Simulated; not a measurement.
# CdPt (P4/mmm): notebook

The runs below take CdPt through relaxation of cell and atoms, with r2SCAN.

Program: an electronic-structure code. These are calculated values, not measurements. Logs are shortened: lines on timing, memory, paths and dates and some standing lists are left out, and cuts for length are marked.

## (1) The structure

The structure is tetragonal, space group P4/mmm (No. 123). The conventional cell has a = 2.985 Å, b = 2.985 Å, c = 3.846 Å, α = 90.00°, β = 90.00°, γ = 90.00°. Around Pt (site symmetry 4/mmm) lie 8 Cd at 2.86 Å and 4 Pt at 2.99 Å. Around Cd (site symmetry 4/mmm) lie 8 Pt at 2.86 Å and 4 Cd at 2.99 Å.

The cell comes from a database or a generator and needn't be the stable form of this composition.

## (2) Relaxation of cell and atoms, r2SCAN, target pressure 5 GPa, at which the enthalpy is minimised

input.yaml reads:

```yaml
crystal:
  lattice:
    - [2.9854558338, 0.0, 0.0]
    - [0.0, 2.9854558338, 0.0]
    - [0.0, 0.0, 3.84605277]
  atoms:
    - { symbol: Pt, position: [0.5, 0.5, 0.5] }
    - { symbol: Cd, position: [0.0, 0.0, 0.0] }
hamiltonian:
  xc: r2scan
  pseudopotentials: { kind: paw }
kpoints:
  mp_grid: { grid: [9, 9, 7] }
scf:
  occupations: { method: fermi_dirac, width: 0.05 }
output:
  forces: true
  stress: true
  eigenvalues: true
relax:
  f_tol: 0.01
  max_steps: 40
  cell: { stress_tol: 0.05, p_target: 5.0 }
```

Potentials or basis: built-in PAW.

On the command line:

```console
$ dft run input.yaml --threads 2 --pin off --max-ram 5632MiB --backend cpu --events-out ev --progress --plain --runs-dir out
```

Log:

```text
Warning: RAYON_NUM_THREADS=2 ignored (pool sized by the plan → 2); use --threads N
Engine: dft, aarch64-unknown-linux-gnu
Pseudopotentials: kind: paw
Pseudopotential: Pt, paw, valence charge 18, recommended cutoff 500 eV (meta_gga), Pt.paw
Pseudopotential: Cd, paw, valence charge 20, recommended cutoff 500 eV (meta_gga), Cd.paw
Functional definition: r2SCAN
  parameter k0 = 0.174
  parameter k1 = 0.065
  parameter a1 = 4.9479
  exchange = r2scan_x(k0 = k0, k1 = k1, a1 = a1)
  correlation = r2scan_c
Crystal: 2 atoms, lattice volume = 34.280 Å³
Basis set: ecut = 500 eV, 863 PW (Γ), exchange–correlation on 96×96×120 points (64 copies of the dense FFT grid, shifted against one another)
Bands: 23, of which v1, the nominal top of the filled ones, is band 19 counted from 1 (18 counted from 0)
Symmetry: 16 space group operations
Space group: P4/mmm (ITA 123), of the structure as read, at distance tolerance 3.2e-5 Å
k-points: 60 of 567
Non-local potential: Pt, projectors of the file, l = 0: 3, l = 1: 2, l = 2: 2, l = 3: 1
Non-local potential: Cd, projectors of the file, l = 0: 3, l = 1: 2, l = 2: 2, l = 3: 1
PAW form: soft (Blöchl's): semilocal exchange-correlation on the pseudo side does not see the compensation charge
PAW frozen core: Pt, regenerated for the run's functional (the file was generated under x = pbe(κ = 0.804, μ = 0.2195149727645171), c = pbe(β = 0.06672455060314922))
PAW frozen core: Cd, regenerated for the run's functional (the file was generated under x = pbe(κ = 0.804, μ = 0.2195149727645171), c = pbe(β = 0.06672455060314922))
PAW one-centre angular grid: Pt, 590 points (default); XC on 160 Gauss nodes
PAW one-centre angular grid: Cd, 590 points (default); XC on 160 Gauss nodes
Initial density: superposition of atomic densities (neutral atoms: chi_scale 0, normalization atom), corrected by the library's trained network
Initial wavefunctions: pseudopotential atomic-orbital guess
Functional: x = r2scan, c = r2scan; τ floored in thin density (d = 2e-4 eV/Å³)
SCF iter   1: F=—  HF=-20805.768421 eV  |F-HF|=—  |Δ(HF+E_count)|=         —  Δρ=1.16e-2  dr2=4.47e-2  dr2_τ=1.77e-2  ethr=1.77e-3  ⟨swp⟩=5.8  Hψ=5438  notcnv=0
preconditioner: auto → Kerker (q_TF=auto, 2.776 Å⁻¹)  [metal: Δε(μ)=0.032 eV  Ē_g=12.488 eV  σ=0.050 eV  W_gap=0.16  n_scr=14 (ndim 8)  ℏωp=29.7 eV  f_vac=0.000  D(μ)=0.76/eV (n_scr^D=2)]
[... 85 lines left out ...]
SCF iter   1: F=—  HF=-20805.757112 eV  |F-HF|=—  |Δ(HF+E_count)|=         —  Δρ=4.05e-6  dr2=3.75e-9  dr2_τ=6.55e-9  ethr=1.58e-9  ⟨swp⟩=4.2  Hψ=10007  notcnv=0
preconditioner: auto → Kerker (q_TF=auto, 2.792 Å⁻¹)  [metal: Δε(μ)=0.099 eV  Ē_g=12.766 eV  σ=0.050 eV  W_gap=0.46  n_scr=14 (ndim 8)  ℏωp=30.3 eV  f_vac=0.000  D(μ)=0.67/eV (n_scr^D=2)]
SCF iter   2: F=—  HF=-20805.757111 eV  |F-HF|=—  |Δ(HF+E_count)|=   2.23e-7  Δρ=2.68e-6  dr2=2.12e-9  dr2_τ=1.84e-10  ethr=9.87e-12  ⟨swp⟩=2.0  Hψ=1955  notcnv=0
SCF iter   3: F=—  HF=-20805.757111 eV  |F-HF|=—  |Δ(HF+E_count)|=   1.94e-9  Δρ=5.75e-7  dr2=1.21e-10  dr2_τ=1.69e-11  ethr=5.57e-12  ⟨swp⟩=2.0  Hψ=2029  notcnv=0
SCF iter   4: F=-20805.757111 eV  HF=-20805.757111 eV  |F-HF|=7.28e-12  |Δ(HF+E_count)|=  8.73e-11  Δρ=2.26e-7  dr2=1.91e-11  dr2_τ=2.40e-12  ethr=1.00e-12  ⟨swp⟩=4.0  Hψ=6220  notcnv=0
SCF 8 converged in 4 iterations: F = -20805.757111 eV  dr2 = 1.91e-11
relax step   8: F+E_penalty+E_count = -20805.75711139 eV  Δ(F+E_penalty+E_count) = +3.719e-6 eV  max|allowed force component| = 1.617e-29 eV/Å  Δτ_max = 0.0000 Å  P = +5.000 GPa  Ω = 33.050 Å³  stress off target by 2.78e-3 GPa  SCF on the basis re-selected at this cell (its energy is not comparable with the rows above)  (4 SCF iters)
basis re-selected at this cell: Δ(F+E_penalty+E_count) = +3.719e-6 eV, ΔP = +0.000 GPa vs the last step (what re-selecting the basis moved, of the pressure what is left beyond the Pulay correction that the steps carried, after the strain that the cell walked since its last selection, with what the two solves' SCF thresholds leave and, on support functions, any second-order correction that the steps lacked; it is no measure of the basis error at this ecutwfc). This SCF's stress stands 2.78e-3 GPa from its target on what of the cell is left free (relax.cell.stress_tol is 5.00e-2 GPa) and its largest allowed force component is 1.62e-29 eV/Å (relax.f_tol is 1.00e-2 eV/Å): within both
SCF converged after 4 iterations
Free energy (F): -20805.757111 eV
Harris-Foulkes:  -20805.757111 eV  (|F-HF|=7.28e-12)
Internal energy: -20805.751659 eV  (E = F + TS)
E sigma→0 (E₀):  -20805.754385 eV
Entropy (-TS):   -0.005452 eV (-2.726 meV/atom)
Fermi energy:    19.930867 eV
--- Per-component energies (eV) ---
  E_band       = -497.642257
  E_kinetic    = 1147.145040
  E_local      = -4083.560389  (includes V_loc(G=0)·N_el)
  E_nonlocal   = 236.226257
  E_hartree    = 1803.679576
  E_xc         = -420.576552
  E_vxc        = -586.593578  (∫ρ·V_xc dr)
  E_paw        = -13585.171103  (= ΣΔE_a)
  E_vpaw       = -857.353027  (= ΣTr[D̂ρ^β])
  E_aug_tail   = 0.000154  (compensation charges beyond the density's cutoff)
  E_vtau       = 39.134155  (kinetic-family band-sum trace: ∫τ·v_τ [+ j·A + Jᵃ·Aᵃ] dr)
  E_ewald      = -5902.698378
  E_core_change = -0.796265  (= ΣΔE_core)
  E_smearing   = -0.005452  (= −TS)
  E_closure    = -0.000000  (closes the sum)
  Σ components = -20805.757111   (vs F -20805.757111, Δ=0.00e0)
--- Forces (eV/Å), atoms counted from 1 ---
  atom   1  Pt     0.00000000     0.00000000     0.00000000
  atom   2  Cd    -0.00000000    -0.00000000     0.00000000
  max |Σ_I F_I| component: 3.08e-29 eV/Å
--- Stress (GPa, compression-positive) ---
        5.001982      -0.000000       0.000000
       -0.000000       5.001982       0.000000
        0.000000       0.000000       4.997223
  P = ⅓ Tr σ = 5.0004 GPa (50.004 kbar)
--- Band table (eV; the first three rows and the last of 60) ---
  k-point 0: bands = ["-85.4836", "-79.9694", "-45.6330", "-45.6330", "-45.5907", "-33.6574", "-33.5562", "-33.5562", "9.9742", "9.9935", "10.2560", "11.1784", "11.1784", "11.5027", "15.6948", "16.2649", "18.4694", "18.4694", "18.9659", "22.0431", "28.2843", "29.0307", "29.0307"]
  k-point 1: bands = ["-85.4836", "-79.9694", "-45.6330", "-45.6330", "-45.5909", "-33.6589", "-33.5562", "-33.5562", "10.0017", "10.1743", "10.4259", "11.1969", "11.1969", "11.5101", "15.6368", "16.1420", "18.3048", "18.3048", "18.9464", "20.7036", "29.5881", "29.5881", "30.0882"]
  k-point 2: bands = ["-85.4836", "-79.9693", "-45.6329", "-45.6329", "-45.5912", "-33.6624", "-33.5563", "-33.5563", "10.0652", "10.3791", "11.2017", "11.2401", "11.2401", "11.5268", "15.5055", "15.6297", "17.9601", "17.9601", "18.7104", "18.9027", "31.1000", "31.1000", "33.5370"]
  k-point 59: bands = ["-85.4788", "-79.9597", "-45.6696", "-45.6695", "-45.5848", "-33.6758", "-33.6757", "-33.6405", "10.2553", "10.6040", "10.6292", "11.5038", "11.8913", "14.9650", "15.3393", "15.5319", "18.2252", "19.7924", "23.2697", "24.4504", "25.1765", "25.6600", "26.8281"]
--- Relaxed structure (6 steps of the walk, 5 accepted, 2 SCFs on fresh bases) ---
  F+E_penalty+E_count = -20805.75711139 eV   max|allowed force component| = 1.617e-29 eV/Å   (the final SCF, on the basis selected at the relaxed cell)
  cell:  # Å, volume = 33.0503 Å³
    - [2.956569666169573, -3.6506167897525135e-34, 0.0]
    - [-3.6506167897525135e-34, 2.956569666169573, 0.0]
    - [0.0, 0.0, 3.7809379803896292]
  atoms:
    - { symbol: Pt, position: [0.5, 0.5, 0.49999999999999994] }
    - { symbol: Cd, position: [-7.559814243528978e-36, 7.874806503676018e-39, 0.0] }
```

Wall time 29 s (2 threads of Arm Neoverse V1, shared host); peak memory 0.43 GiB.

Results:

```yaml
Free_energy: -20805.7571 eV
Relaxed_volume: 16.53 Å³/atom
Relaxed_cell: a = 2.957 Å, b = 2.957 Å, c = 3.781 Å, α = 90.00°, β = 90.00°, γ = 90.00°
Space_group_after_relaxing_to_0.05_Å: P4/mmm (No. 123)
Energy_change_on_relaxing_the_enthalpy_is_what_falls: +6.8 meV/atom
Ionic_steps: 7
Pressure_after_relaxing: 5.0 GPa
Band_gap_on_the_k_mesh: none (metal or under the smearing width)
```

The path:
```
step  energy change (eV)  largest force (eV/Å)  volume (Å³)
   1              0.0000                0.0000        34.28
   2              0.0078                0.0000        33.24
   3              0.0127                0.0000        33.06
   4              0.0128                0.0000        33.05
   5              0.0136                0.0000        33.05
   6              0.0136                0.0000        33.05
   7              0.0136                0.0000        33.05
```

Final structure:
```cif
data_structure
_symmetry_space_group_name_H-M 'P 1'
_symmetry_Int_Tables_number 1
_cell_length_a 2.9566
_cell_length_b 2.9566
_cell_length_c 3.7809
_cell_angle_alpha 90.000
_cell_angle_beta 90.000
_cell_angle_gamma 90.000
_cell_volume 33.05
loop_
_atom_site_label
_atom_site_type_symbol
_atom_site_fract_x
_atom_site_fract_y
_atom_site_fract_z
_atom_site_occupancy
Pt1 Pt 0.50000 0.50000 0.50000 1
Cd1 Cd 0.00000 0.00000 0.00000 1
```

Caveat: the plane-wave basis is chosen anew once the cell has moved, so the energies of steps on either side of that aren't comparable; the PAW data sets come from PBE, with cores solved anew for the run's functional, which leaves a small shift of forces and pressure. The run has no spin-orbit coupling, so splittings on Pt are missing.

## (3) Relaxation of cell and atoms, r2SCAN, target pressure 10 GPa, at which the enthalpy is minimised

Edit input.yaml of step 2 so:

```diff
@@ -22,2 +22,2 @@
   max_steps: 40
-  cell: { stress_tol: 0.05, p_target: 5.0 }
+  cell: { stress_tol: 0.05, p_target: 10.0 }
```

Potentials or basis: built-in PAW.

On the command line:

```console
$ dft run input.yaml --threads 2 --pin off --max-ram 5632MiB --backend cpu --events-out ev --progress --plain --runs-dir out
```

It took 29 s on 2 threads of Arm Neoverse V1, shared host; peak memory 0.44 GiB.

Results (log left out):

| Quantity | Value |
| --- | --- |
| Free energy | -20805.7186 eV |
| Relaxed volume | 16.11 Å³/atom |
| Relaxed cell | a = 2.930 Å, b = 2.930 Å, c = 3.753 Å, α = 90.00°, β = 90.00°, γ = 90.00° |
| Space group after relaxing (to 0.05 Å) | P4/mmm (No. 123) |
| Energy change on relaxing (the enthalpy is what falls) | +26.0 meV/atom |
| Ionic steps | 7 |
| Pressure after relaxing | 10.0 GPa |
| Band gap on the k mesh | none (metal or under the smearing width) |

Step by step:
```
step  energy change (eV)  largest force (eV/Å)  volume (Å³)
   1              0.0000                0.0000        34.28
   2              0.0321                0.0000        32.56
   3              0.0499                0.0000        32.24
   4              0.0507                0.0000        32.22
   5              0.0519                0.0000        32.22
   6              0.0520                0.0000        32.22
   7              0.0520                0.0000        32.22
```

Final structure:
```
Pt Cd
1.0
     2.92996    0.00000    0.00000
     0.00000    2.92996    0.00000
     0.00000    0.00000    3.75340
Pt Cd
1 1
Cartesian
  1.4650 1.4650 1.8767
  0.0000 0.0000 0.0000
```

Levels at points of the mesh, in eV from the Fermi level:
```csv
k point,band 16,band 17,band 18,band 19,band 20,band 21,band 22,band 23
"(0.00, 0.00, 0.00)",-3.78,-1.49,-1.49,-0.98,2.06,8.59,9.21,9.21
```

Caveat: the plane-wave basis is chosen anew once the cell has moved, so the energies of steps on either side of that aren't comparable; the PAW data sets come from PBE, with cores solved anew for the run's functional, which leaves a small shift of forces and pressure. The run has no spin-orbit coupling, so splittings on Pt are missing.
